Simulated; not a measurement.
Molecular dynamics of Mg15Si4Ge4, charge -2

Input:

```yaml
accuracy: low
crystal:
  lattice:
    - [-4.488899, -2.591667, 7.326103]
    - [4.488899, -2.591667, 7.326103]
    - [0.0, 5.183334, 7.326103]
  atoms:
    - { symbol: Mg, position: [0.3748668, 0.3748668, 0.3748668] }
    - { symbol: Mg, position: [0.875292, 0.875292, 0.875292] }
    - { symbol: Mg, position: [0.124708, 0.124708, 0.124708] }
    - { symbol: Mg, position: [0.6251332, 0.6251332, 0.6251332] }
    - { symbol: Si, position: [0.0, 0.0, 0.0] }
    - { symbol: Ge, position: [0.5, 0.5, 0.5] }
    - { symbol: Mg, position: [0.8748668, 0.8748668, 0.3748668] }
    - { symbol: Mg, position: [0.624708, 0.624708, 0.124708] }
    - { symbol: Mg, position: [0.1251332, 0.1251332, 0.6251332] }
    - { symbol: Si, position: [0.5, 0.5, 0.0] }
    - { symbol: Ge, position: [0.0, 0.0, 0.5] }
    - { symbol: Mg, position: [0.8748668, 0.3748668, 0.8748668] }
    - { symbol: Mg, position: [0.375292, 0.875292, 0.375292] }
    - { symbol: Mg, position: [0.624708, 0.124708, 0.624708] }
    - { symbol: Mg, position: [0.1251332, 0.6251332, 0.1251332] }
    - { symbol: Si, position: [0.5, 0.0, 0.5] }
    - { symbol: Ge, position: [0.0, 0.5, 0.0] }
    - { symbol: Mg, position: [0.3748668, 0.8748668, 0.8748668] }
    - { symbol: Mg, position: [0.875292, 0.375292, 0.375292] }
    - { symbol: Mg, position: [0.124708, 0.624708, 0.624708] }
    - { symbol: Mg, position: [0.6251332, 0.1251332, 0.1251332] }
    - { symbol: Si, position: [0.0, 0.5, 0.5] }
    - { symbol: Ge, position: [0.5, 0.0, 0.0] }
total_charge: -2
basis:
  ecutwfc: 420.0
kpoints:
  mp_grid: { grid: [2, 2, 2] }
hamiltonian:
  xc: pbe
scf:
  occupations: { method: fermi_dirac, width: 0.05 }
  lower_state_search: "off"
md:
  timestep: 2
  n_steps: 150
  ensemble: nvt_langevin
  temperature: 1500.0
  initial_velocities: maxwell_boltzmann
  seed: 616342
  friction: 0.02
```

Run as:

```bash
$ dft run input.yaml --threads 4 --pin off --max-ram 10240MiB --backend cpu --events-out ev --progress --plain --runs-dir out
```

It starts from an unrelaxed structure (largest force component 0.46 eV/Å).

Output, in part (step lines):

```
md step     0: t =     0.00 fs  T =  1434.8 K  F+E_penalty+E_count = -48570.17117923 eV  E_kin = 4.265580 eV  (10 SCF iters)
md step     1: t =     2.00 fs  T =  1322.3 K  F+E_penalty+E_count = -48570.13307216 eV  E_kin = 3.931035 eV  (8 SCF iters)
md step     2: t =     4.00 fs  T =  1199.6 K  F+E_penalty+E_count = -48570.05447785 eV  E_kin = 3.566291 eV  (8 SCF iters)
md step     3: t =     6.00 fs  T =  1174.4 K  F+E_penalty+E_count = -48569.94127871 eV  E_kin = 3.491491 eV  (8 SCF iters)
md step     4: t =     8.00 fs  T =  1327.8 K  F+E_penalty+E_count = -48569.79454663 eV  E_kin = 3.947528 eV  (8 SCF iters)
md step     5: t =    10.00 fs  T =  1343.2 K  F+E_penalty+E_count = -48569.62204110 eV  E_kin = 3.993238 eV  (6 SCF iters)
md step     6: t =    12.00 fs  T =  1324.6 K  F+E_penalty+E_count = -48569.41986938 eV  E_kin = 3.937904 eV  (6 SCF iters)
md step     7: t =    14.00 fs  T =  1330.0 K  F+E_penalty+E_count = -48569.18849907 eV  E_kin = 3.954023 eV  (7 SCF iters)
[... lines left out ...]
md step   150: t =   300.00 fs  T =  1334.4 K  F+E_penalty+E_count = -48566.14989457 eV  E_kin = 3.967138 eV  (9 SCF iters)
```

The steps, from the saved trajectory:

```json
{"time (fs)": "0", "T (K)": "1435", "potential energy less start (eV)": "0.000"}
{"time (fs)": "10", "T (K)": "1343", "potential energy less start (eV)": "0.549"}
{"time (fs)": "20", "T (K)": "1110", "potential energy less start (eV)": "1.661"}
{"time (fs)": "30", "T (K)": "1244", "potential energy less start (eV)": "2.583"}
{"time (fs)": "40", "T (K)": "866", "potential energy less start (eV)": "3.047"}
{"time (fs)": "50", "T (K)": "748", "potential energy less start (eV)": "2.971"}
{"time (fs)": "60", "T (K)": "1208", "potential energy less start (eV)": "2.802"}
{"time (fs)": "70", "T (K)": "987", "potential energy less start (eV)": "2.748"}
{"time (fs)": "80", "T (K)": "1089", "potential energy less start (eV)": "2.953"}
{"time (fs)": "90", "T (K)": "1080", "potential energy less start (eV)": "2.738"}
{"time (fs)": "100", "T (K)": "1479", "potential energy less start (eV)": "2.555"}
{"time (fs)": "110", "T (K)": "1698", "potential energy less start (eV)": "2.411"}
{"time (fs)": "120", "T (K)": "1728", "potential energy less start (eV)": "2.449"}
{"time (fs)": "130", "T (K)": "1260", "potential energy less start (eV)": "2.952"}
{"time (fs)": "140", "T (K)": "1000", "potential energy less start (eV)": "3.605"}
{"time (fs)": "150", "T (K)": "1121", "potential energy less start (eV)": "3.824"}
{"time (fs)": "160", "T (K)": "1251", "potential energy less start (eV)": "3.622"}
{"time (fs)": "170", "T (K)": "1510", "potential energy less start (eV)": "3.190"}
{"time (fs)": "180", "T (K)": "1409", "potential energy less start (eV)": "3.063"}
{"time (fs)": "190", "T (K)": "1665", "potential energy less start (eV)": "3.306"}
{"time (fs)": "200", "T (K)": "1372", "potential energy less start (eV)": "3.817"}
{"time (fs)": "210", "T (K)": "958", "potential energy less start (eV)": "4.531"}
{"time (fs)": "220", "T (K)": "1170", "potential energy less start (eV)": "4.596"}
{"time (fs)": "230", "T (K)": "1554", "potential energy less start (eV)": "4.557"}
{"time (fs)": "240", "T (K)": "1415", "potential energy less start (eV)": "4.837"}
{"time (fs)": "250", "T (K)": "1461", "potential energy less start (eV)": "4.618"}
{"time (fs)": "260", "T (K)": "1326", "potential energy less start (eV)": "4.215"}
{"time (fs)": "270", "T (K)": "1520", "potential energy less start (eV)": "3.827"}
{"time (fs)": "280", "T (K)": "1507", "potential energy less start (eV)": "3.413"}
{"time (fs)": "290", "T (K)": "1583", "potential energy less start (eV)": "3.506"}
{"time (fs)": "300", "T (K)": "1334", "potential energy less start (eV)": "4.021"}
```

The run went to its last step. A run of 0.3 ps of so small a system gives no equilibrium averages. Limits of this set-up: coarse k mesh, no spin, though dangling bonds at a vacancy may carry it, a small cell, in which the defect meets its images, a typed lattice constant that wasn't relaxed here, low accuracy level, charged cell in a uniform background, uncorrected.

Mean squared displacements from the first frame to the last, about the centre of mass: Mg 0.24 Å², Si 0.28 Å², Ge 0.11 Å².

Last frame:

```xyz
23
Lattice="-4.4889 -2.5917 7.3261 4.4889 -2.5917 7.3261 0.0000 5.1833 7.3261" Properties=species:S:1:pos:R:3
Mg -0.707 -0.060 8.125
Mg -0.291 -0.272 18.566
Mg 0.032 -0.236 2.433
Mg -0.403 -0.327 13.356
Si -0.372 -0.191 -0.568
Ge -0.235 -0.343 10.926
Mg -0.577 -2.859 15.054
Mg 0.316 -2.833 9.982
Mg -0.242 2.369 5.801
Si -0.551 -2.936 7.507
Ge 0.051 2.460 3.272
Mg -2.813 0.588 15.560
Mg 2.357 -1.762 11.634
Mg -2.605 1.425 9.983
Mg 1.174 -2.249 5.936
Si -2.827 1.251 6.774
Ge 2.025 -1.755 3.484
Mg 2.154 0.993 15.504
Mg -2.410 -2.089 11.877
Mg 1.747 0.757 9.804
Mg -2.694 -1.587 6.053
Si 1.384 0.666 6.999
Ge -2.041 -1.586 3.555
```

Time of the run: 16 min on 4 threads of Intel(R) Xeon(R) Platinum 8259CL CPU @ 2.50GHz (Skylake/Cascade Lake), with other jobs on the host, peak memory 2 GiB.
